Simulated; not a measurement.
# The first electron to leave Si³⁺

Aim: remove one electron from each of the outer sub-shells of Si³⁺ ([Ne] 3s1) in turn, let the ion relax, and find the cheapest removal. The parent's configuration is the lowest that an earlier search found at this level.

Method: Dirac Kohn-Sham, PBE, spin-unpolarised, spherical densities, finite nucleus. Code: a radial shooting solver on a logarithmic mesh, Libxc functionals.

1 further run of the same task is left out (set aside as unsound or not needed).

**Experimental background.**

NIST reports: ionisation energy of Si³⁺ 45.1418 eV.

The results are compared with them further down.

**1. Starting point**

* element: silicon (Z = 14)
* charge: +3
* electrons: 11
* configuration: [Ne] 3s1
* nuclear rms radius: 3.1224 fm

In the logs a row gives level, spin channel, occupation and eigenvalue; Etot, Ekin, Encl (electron-nucleus), Eh (Hartree) and Exc are energies, all in hartree; err is the last residual, it the number of iterations.

A shell typed twice in an input gives the lower j, then the higher j.

**2. The parent, Si³⁺**

From an earlier run at this level the parent has E = -287.716422 hartree and these outer levels (eV):

| level | occupation | energy (eV) |
| --- | --- | --- |
| 1s1/2 | 2 | -1823.5 |
| 2s1/2 | 2 | -175.87 |
| 2p1/2 | 2 | -132.44 |
| 2p3/2 | 4 | -131.79 |
| 3s1/2 | 1 | -39.487 |

**3. Remove 3s1/2: [Ne]**

Settings of this run:

```text
Z 14
configuration [Ne]
relativity Dirac
functional pbe,pbe
spin unpolarised
j_filling energy
nucleus finite rms 3.1224 fm
c 137.035999084
```

The program printed:

```text
1s1/2   1   2.0000         -67.65273122
2s1/2   1   2.0000          -7.06931650
2p1/2   1   2.0000          -5.47491021
2p3/2   1   4.0000          -5.45070445
Etot -286.0570999739773
Ekin 286.96652279925104
Encl -663.0642426202745
Eh 109.52163566459477
Exc -19.48101581754863
err 1.4793760855938153e-10
it 14
```

E − E(parent) = 45.152 eV.

**4. Remove 2p3/2: [He] 2s2 2p(1/2: 2, 3/2: 3) 3s1**

Input: that of step 3 with these lines changed.

```diff
@@ -1,3 +1,3 @@
 Z 14
-configuration [Ne]
+configuration [He] 2s2 2p2 2p3 3s1
 relativity Dirac
```

The program printed:

```text
1s1/2   1   2.0000         -68.78898115
2s1/2   1   2.0000          -7.79977761
2p1/2   1   2.0000          -6.25068850
2p3/2   1   3.0000          -6.22454011
3s1/2   1   1.0000          -2.06946936
Etot -282.1922626943835
Ekin 283.15704927866483
Encl -647.9348036644924
Eh 101.11642984685956
Exc -18.53093815541546
err 1.0976914820829849e-09
it 14
```

E − E(parent) = 150.32 eV.

**5. Remove 2p1/2: [He] 2s2 2p(1/2: 1, 3/2: 4) 3s1**

Input: that of step 4 with these lines changed.

```diff
@@ -1,3 +1,3 @@
 Z 14
-configuration [He] 2s2 2p2 2p3 3s1
+configuration [He] 2s2 2p1 2p4 3s1
 relativity Dirac
```

The program printed:

```text
1s1/2   1   2.0000         -68.79667157
2s1/2   1   2.0000          -7.80164258
2p1/2   1   1.0000          -6.25291786
2p3/2   1   4.0000          -6.22675549
3s1/2   1   1.0000          -2.06967330
Etot -282.1661073170438
Ekin 283.078307149431
Encl -647.8025432990994
Eh 101.08461931443209
Exc -18.52649048180747
err 1.092721785253746e-09
it 14
```

E − E(parent) = 151.03 eV.

**6. Remove 2s1/2: [He] 2s1 2p6 3s1**

Input: that of step 5 with these lines changed.

```diff
@@ -1,3 +1,3 @@
 Z 14
-configuration [He] 2s2 2p1 2p4 3s1
+configuration [He] 2s1 2p6 3s1
 relativity Dirac
```

The program printed:

```text
1s1/2   1   2.0000         -68.67551441
2s1/2   1   1.0000          -7.76063838
2p1/2   1   2.0000          -6.19823912
2p3/2   1   4.0000          -6.17243555
3s1/2   1   1.0000          -2.06634458
Etot -280.61050975524256
Ekin 281.5056282364136
Encl -645.3097042453205
Eh 101.69171167017797
Exc -18.49814541651359
err 1.233888808490796e-09
it 14
```

E − E(parent) = 193.36 eV.

**7. Summary of results**

| case | final configuration | Δ-SCF (eV) | −ε of the level emptied (eV) |
| --- | --- | --- | --- |
| remove 3s1/2 | [Ne] | 45.152 | 39.487 |
| remove 2p3/2 | [He] 2s2 2p(1/2: 2, 3/2: 3) 3s1 | 150.32 | 131.79 |
| remove 2p1/2 | [He] 2s2 2p(1/2: 1, 3/2: 4) 3s1 | 151.03 | 132.44 |
| remove 2s1/2 | [He] 2s1 2p6 3s1 | 193.36 | 175.87 |

In words: Removal from 3s1/2 costs least (45.152 eV), ahead of 2p3/2 (150.32 eV). 3s1/2 is also the highest occupied level of the parent. NIST lists 45.142 eV (measured), between the same two configurations. Spin polarisation and multiplet splitting are left out, so open shells lie too high by an amount that depends on their filling.

Cost: 5 timed runs behind this needed 0.03 to 0.04 s of wall time each (median 0.04 s), on one thread (processor not recorded).
